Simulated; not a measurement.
# SrTiO3: field gradients as cell or settings change

More tests of how the quadrupolar parameters of SrTiO3 respond to changes of cell, atoms or settings. The cell is a structure deposited in the COD. Its positions were relaxed in an earlier run. Planned: z stretched by -2 %, ions relaxed; z stretched by -1 %, ions relaxed; z stretched by +1 %, ions relaxed; z stretched by +2 %, ions relaxed.

Computed with an electronic-structure code (DFT, PBE, plane-wave PAW, default files, scalar-relativistic, frozen cores, unless a step's input says otherwise).

### Step 1. The system as given

Symmetry: Pm-3m, No. 221, cubic system. Conventional cell: a = 3.905 Å, b = 3.905 Å, c = 3.905 Å, α = 90.00°, β = 90.00°, γ = 90.00°. Sr (site symmetry m-3m) has 12 O at 2.76 Å as nearest neighbours. Ti (site symmetry m-3m) has 6 O at 1.95 Å as nearest neighbours. O (site symmetry 4/mmm) is surrounded by 2 Ti at 1.95 Å and 4 Sr at 2.76 Å.

As a file:

```
CELL_PARAMETERS angstrom
3.90500 0.00000 0.00000
0.00000 3.90500 0.00000
0.00000 0.00000 3.90500
ATOMIC_POSITIONS crystal
Sr 0.00000 0.00000 0.00000
Ti 0.50000 0.50000 0.50000
O 0.00000 0.50000 0.50000
O 0.50000 0.00000 0.50000
O 0.50000 0.50000 0.00000
```

The earlier run gave: gap on the mesh 1.89 eV, largest force 0.000 eV/Å, pressure 4.3 GPa.

The printed gradients, by site:

| site | atoms | first shell | V_zz (10²¹ V/m²) | η | C_Q (MHz) |
| --- | --- | --- | --- | --- | --- |
| Sr | 1 | 12 O at 2.76 Å | 0.00 | – | 0 (⁸⁷Sr) |
| Ti | 2 | 6 O at 1.95 Å | 0.00 | – | 0 (⁴⁹Ti) |
| O | 3, 4, 5 | 2 Ti at 1.95 Å, angle 180°; also 4 Sr at 2.76 Å | 1.37 | 0.00 | -0.845 (¹⁷O) |

C_Q = eQV_zz/h, which is 24.18 MHz for Q = 1 b and V_zz = 10²¹ V/m²; η = (V_xx − V_yy)/V_zz. Quadrupole moments are those of Pyykkö's year-2017 table.

### Step 2. Z stretched by -2 %, ions relaxed

Contents of input.yaml:

```yaml
crystal:
  lattice:
    - [3.905, 0.0, 0.0]
    - [0.0, 3.905, 0.0]
    - [0.0, 0.0, 3.8269]
  atoms:
    - { symbol: Sr, position: [0.0, 0.0, 0.0] }
    - { symbol: Ti, position: [0.5, 0.5, 0.5] }
    - { symbol: O, position: [0.0, 0.5, 0.5] }
    - { symbol: O, position: [0.5, 0.0, 0.5] }
    - { symbol: O, position: [0.5, 0.5, 0.0] }
kpoints:
  mp_grid: { grid: [8, 8, 8] }
scf:
  occupations: { method: fermi_dirac, width: 0.02 }
hamiltonian:
  xc: pbe
  pseudopotentials: { kind: paw, frozen_core: stored }
output:
  forces: true
  stress: true
  populations: true
  efg: { quadrupole_moments_barn: { Sr: 0.305, Ti: 0.247, O: -0.02558 } }
relax:
  f_tol: 0.02
  max_steps: 60
```

Started as:

```console
$ dft run input.yaml --threads 1 --pin off --max-ram 3072MiB --backend cpu --events-out ev --progress --plain --runs-dir out
```

The log of the run:

```text
Warning: output.stress: scf.convergence.dr2_threshold = 1e-7 eV (the SCF's general default) is looser than the 5e-10 eV advised for a printed stress (1e-10 eV for each atom of the cell: 5). What an SCF threshold leaves in a stress goes as its square root, and in the free energy as the threshold itself, and one threshold admits the most on a small cell: of the crystals measured, under no hybrid functional and no lock of the moments, on runs that ended without the residual-converged pass, on stresses that held no estimate of that error, the worst erred by over 100 MPa in a component at 1e-7 eV an atom and by under 5 at 1e-10. Every solve of this run answers to scf.convergence.dr2_threshold, and the tensor of one is reported: a single SCF on the reported geometry and on this run's grids (its basis.xc_grid and basis.ecutrho_ratio typed), with scf.convergence.dr2_threshold at 5e-10 eV or tighter, prints it and tightens no other solve. Else set scf.convergence.dr2_threshold to 5e-10 eV or tighter. The threshold is an SCF's pass mark: one that does not reach it within its budget of iterations ends unconverged, or closes short of it on a stop that the run arms, and scf.convergence.dr2_threshold's page says what that costs each kind of run
Warning: RAYON_NUM_THREADS=1 ignored (pool sized by the plan → 1); use --threads N
Sr: output.efg is read without spin–orbit coupling, which moves field gradients at and beside such atoms by some per cent and up to a factor of two; PAW files take it under magnetization.noncollinear and magnetization.spin_orbit
Engine: dft, x86_64-unknown-linux-gnu
Pseudopotentials: kind: paw
Pseudopotential: Sr, paw, valence charge 10, recommended cutoff 420 eV (normal), Sr.paw
Pseudopotential: Ti, paw, valence charge 12, recommended cutoff 420 eV (normal), Ti.paw
Pseudopotential: O, paw, valence charge 6, recommended cutoff 420 eV (normal), O.paw
Functional definition: PBE
  parameter kappa = 0.804
  parameter beta = 0.06672455060314922
  exchange = pbe_x(kappa = kappa, mu = beta*pi^2/3)
  correlation = pbe_c(beta = beta)
Crystal: 5 atoms, lattice volume = 58.356 Å³
Basis set: ecut = 420 eV, 1157 PW (Γ), exchange–correlation on 54×54×54 points (8 copies of the dense FFT grid, shifted against one another)
Bands: 25, of which v1, the nominal top of the filled ones, is band 20 counted from 1 (19 counted from 0)
Symmetry: 16 space group operations
Space group: P4/mmm (ITA 123), of the structure as read, at distance tolerance 3.9e-5 Å
k-points: 75 of 512
Non-local potential: Sr, projectors of the file, l = 0: 3, l = 1: 2, l = 2: 2
Non-local potential: Ti, projectors of the file, l = 0: 3, l = 1: 2, l = 2: 3, l = 3: 1
Non-local potential: O, projectors of the file, l = 0: 2, l = 1: 2, l = 2: 1
PAW form: soft (Blöchl's): semilocal exchange-correlation on the pseudo side does not see the compensation charge
PAW one-centre angular grid: Sr, 110 points (default); XC on 64 Gauss nodes
PAW one-centre angular grid: Ti, 590 points (default); XC on 64 Gauss nodes
PAW one-centre angular grid: O, 110 points (default); XC on 64 Gauss nodes
Initial density: superposition of atomic densities (neutral atoms: chi_scale 0, normalization atom), corrected by the library's trained network
Initial wavefunctions: pseudopotential atomic-orbital guess
Functional: x = pbe(κ = 0.804, μ = 0.2195149727645171), c = pbe(β = 0.06672455060314922)
SCF iter   1: F=—  HF=-7754.406248 eV  |F-HF|=—  |Δ(HF+E_count)|=         —  Δρ=2.04e-3  dr2=1.31e-3  ethr=1.77e-3  ⟨swp⟩=7.5  Hψ=10028  notcnv=0
preconditioner: auto → Resta (q_TF=auto, 2.562 Å⁻¹)  ε∞=5.6  [insulator: Δε(μ)=1.875 eV  Ē_g=12.404 eV  σ=0.020 eV  W_gap=1.00  n_scr=18 (ndim 8)  ℏωp=26.6 eV  f_vac=0.000  D(μ)=0.00/eV (n_scr^D=0)  ε∞_Penn≈5.6]
SCF iter   2: F=—  HF=-7754.408711 eV  |F-HF|=—  |Δ(HF+E_count)|=   2.46e-3  Δρ=9.62e-4  dr2=1.99e-4  ethr=3.27e-6  ⟨swp⟩=3.3  Hψ=4375  notcnv=0  defer=42
SCF iter   3: F=—  HF=-7754.408830 eV  |F-HF|=—  |Δ(HF+E_count)|=   1.19e-4  Δρ=2.53e-4  dr2=1.98e-5  ethr=4.96e-7  ⟨swp⟩=2.4  Hψ=2543  notcnv=0  defer=42
SCF iter   4: F=—  HF=-7754.408250 eV  |F-HF|=—  |Δ(HF+E_count)|=   5.80e-4  Δρ=6.20e-5  dr2=2.61e-6  ethr=4.96e-8  ⟨swp⟩=2.0  Hψ=3270  notcnv=0  defer=42
SCF iter   5: F=—  HF=-7754.408250 eV  |F-HF|=—  |Δ(HF+E_count)|=   1.72e-7  Δρ=2.29e-5  dr2=4.58e-7  ethr=6.53e-9  ⟨swp⟩=1.9  Hψ=1911  notcnv=0  defer=42
SCF iter   6: F=-7754.408250 eV  HF=-7754.408250 eV  |F-HF|=2.41e-8  |Δ(HF+E_count)|=   5.86e-8  Δρ=5.14e-6  dr2=3.51e-8  ethr=2.50e-10  ⟨swp⟩=5.0  Hψ=7197  notcnv=0
SCF 1 converged in 6 iterations: F = -7754.408250 eV  dr2 = 3.51e-8
relax step   1: F+E_penalty+E_count = -7754.40824975 eV  Δ(F+E_penalty+E_count) = +0.000e0 eV  max|allowed force component| = 2.875e-28 eV/Å  Δτ_max = 0.0000 Å  (6 SCF iters, accepted)
NSCF: frozen V_eff on 75 k-points
the band table was solved once a step of the walk had ended and its energy, with any forces and stress, was formed, with the checks that follow a solve (10202 applications of the Hamiltonian). They found nothing against the state; the energy, forces and stress were not computed again (output.eigenvalues in the input reference)
SCF converged after 6 iterations
Free energy (F): -7754.408250 eV
Harris-Foulkes:  -7754.408250 eV  (|F-HF|=2.41e-8)
Internal energy: -7754.408250 eV  (E = F + TS)
E sigma→0 (E₀):  -7754.408250 eV
Fermi energy:    11.246832 eV
--- Per-component energies (eV) ---
  E_band       = -193.189422
  E_kinetic    = 1051.046333
  E_local      = -2359.129951  (includes V_loc(G=0)·N_el)
  E_nonlocal   = 348.235253
  E_hartree    = 827.423060
  E_xc         = -497.316125
  E_vxc        = -573.410265  (∫ρ·V_xc dr)
  E_paw        = -4214.099115  (= ΣΔE_a)
  E_vpaw       = -314.780451  (= ΣTr[D̂ρ^β])
  E_aug_tail   = 0.007588  (compensation charges beyond the density's cutoff)
  E_ewald      = -2910.575293
  E_smearing   = -0.000000  (= −TS)
  E_closure    = -0.000000  (closes the sum)
  Σ components = -7754.408250   (vs F -7754.408250, Δ=0.00e0)
--- Forces (eV/Å), atoms counted from 1 ---
  atom   1  Sr     0.00000000    -0.00000000     0.00000000
  atom   2  Ti     0.00000000     0.00000000     0.00000000
  atom   3  O      0.00000000    -0.00000000     0.00000000
  atom   4  O      0.00000000    -0.00000000     0.00000000
  atom   5  O      0.00000000     0.00000000     0.00000000
  max |Σ_I F_I| component: 4.56e-28 eV/Å
--- Stress (GPa, compression-positive) ---
        6.611887       0.000000       0.000000
        0.000000       6.611887       0.000000
        0.000000       0.000000      12.081262
  P = ⅓ Tr σ = 8.4350 GPa (84.350 kbar)
--- PAW observables at the nuclei: V_zz in 10²¹ V/m², potentials from the cell's mean, atoms counted from 1 ---
  atom   1  Sr V_zz =    -0.231665   η = 0.0000   by run symmetry: allowed   C_q = -1.7085 MHz
            electrostatic potential = -5512.917403 V   contact ρ = none
  atom   2  Ti V_zz =    -2.188986   η = 0.0000   by run symmetry: allowed   C_q = -13.0736 MHz
            electrostatic potential = -2529.689115 V   contact ρ = none
  atom   3  O  V_zz =    +1.448059   η = 0.4793   by run symmetry: allowed   C_q = -0.8957 MHz
            electrostatic potential = -627.043402 V   contact ρ = none
  atom   4  O  V_zz =    +1.448059   η = 0.4793   by run symmetry: allowed   C_q = -0.8957 MHz
            electrostatic potential = -627.043402 V   contact ρ = none
  atom   5  O  V_zz =    +0.562638   η = 0.0000   by run symmetry: allowed   C_q = -0.3480 MHz
            electrostatic potential = -627.031532 V   contact ρ = none
--- Band table (eV; the first three rows and the last of 75) ---
  k-point 0: bands = ["-46.0226", "-22.3696", "-22.3177", "-22.2934", "-22.2934", "-7.2176", "-6.2522", "-6.1663", "-4.3825", "-4.3825", "-4.3522", "7.4170", "7.4170", "7.5328", "9.0516", "9.0516", "9.1233", "9.9414", "9.9414", "9.9638", "12.1833", "12.2190", "12.2190", "14.6943", "14.8480"]
  k-point 1: bands = ["-46.0224", "-22.3987", "-22.2976", "-22.2928", "-22.2928", "-7.2040", "-6.2646", "-6.1594", "-4.3740", "-4.3740", "-4.2441", "7.2928", "7.4027", "7.4027", "8.8267", "8.8267", "8.9722", "9.4752", "9.8369", "9.8369", "12.2103", "12.6040", "12.6040", "14.6984", "15.3165"]
  k-point 2: bands = ["-46.0218", "-22.4467", "-22.2913", "-22.2913", "-22.2712", "-7.2447", "-6.1757", "-6.1425", "-4.3533", "-4.3533", "-4.0174", "6.6831", "7.3758", "7.3758", "8.3499", "8.3499", "8.6164", "8.6420", "9.6850", "9.6850", "12.2775", "13.3786", "13.3786", "14.7048", "16.1714"]
  k-point 74: bands = ["-46.0183", "-22.4029", "-22.3578", "-22.3578", "-22.3014", "-5.8299", "-5.7978", "-5.7978", "-4.6851", "-4.6490", "-4.6490", "5.5984", "5.9730", "6.1431", "6.4393", "6.4393", "6.6192", "10.2479", "10.2938", "10.2938", "14.8306", "14.9446", "14.9446", "17.2691", "17.3714"]
--- Relaxed structure (1 steps of the walk, 1 accepted, 0 SCFs on fresh bases) ---
  F+E_penalty+E_count = -7754.40824975 eV   max|allowed force component| = 2.875e-28 eV/Å
  atoms:
    - { symbol: Sr, position: [0.0, 0.0, 0.0] }
    - { symbol: Ti, position: [0.49999999999999994, 0.49999999999999994, 0.49999999999999994] }
    - { symbol: O, position: [0.0, 0.49999999999999994, 0.49999999999999994] }
    - { symbol: O, position: [0.49999999999999994, 0.0, 0.49999999999999994] }
    - { symbol: O, position: [0.49999999999999994, 0.49999999999999994, 0.0] }
--- Löwdin populations: 5 sites ---
  site symbol       q [e]
     0     Sr      8.2663
     1     Ti     10.8161
     2      O      6.8803
     3      O      6.8803
     4      O      6.8436
  spilling = 0.007835 (of n_electrons = 40.000000)
```

Run time: 23 s. Hardware: 1 thread of Intel Xeon at 2.50GHz (Skylake/Cascade Lake), shared host; peak memory 0.43 GiB.

No atom moved: the forces were under the tolerance from the start.

State: gap on the mesh 1.89 eV, largest force 0.000 eV/Å, pressure 8.4 GPa.

Like atoms gathered into sites:

| site | atoms | first shell | V_zz (10²¹ V/m²) | η | C_Q (MHz) |
| --- | --- | --- | --- | --- | --- |
| Sr | 1 | 12 O at 2.73–2.76 Å | -0.23 | 0.00 | -1.71 (⁸⁷Sr) |
| Ti | 2 | 6 O at 1.91–1.95 Å | -2.19 | 0.00 | -13.1 (⁴⁹Ti) |
| O3 | 3, 4 | 2 Ti at 1.95 Å, angle 180°; also 4 Sr at 2.73 Å | 1.45 | 0.48 | -0.896 (¹⁷O) |
| O5 | 5 | 2 Ti at 1.91 Å, angle 180°; also 4 Sr at 2.76 Å | 0.56 | 0.00 | -0.348 (¹⁷O) |

Direction of the V_zz axis (Cartesian unit vector):

```csv
site,atom,x,y,z
Sr,1,0.00,0.00,1.00
Ti,2,0.00,0.00,1.00
O3,3,1.00,0.00,0.00
O5,5,0.00,0.00,1.00
```

(Continued in part 2 of 3.)
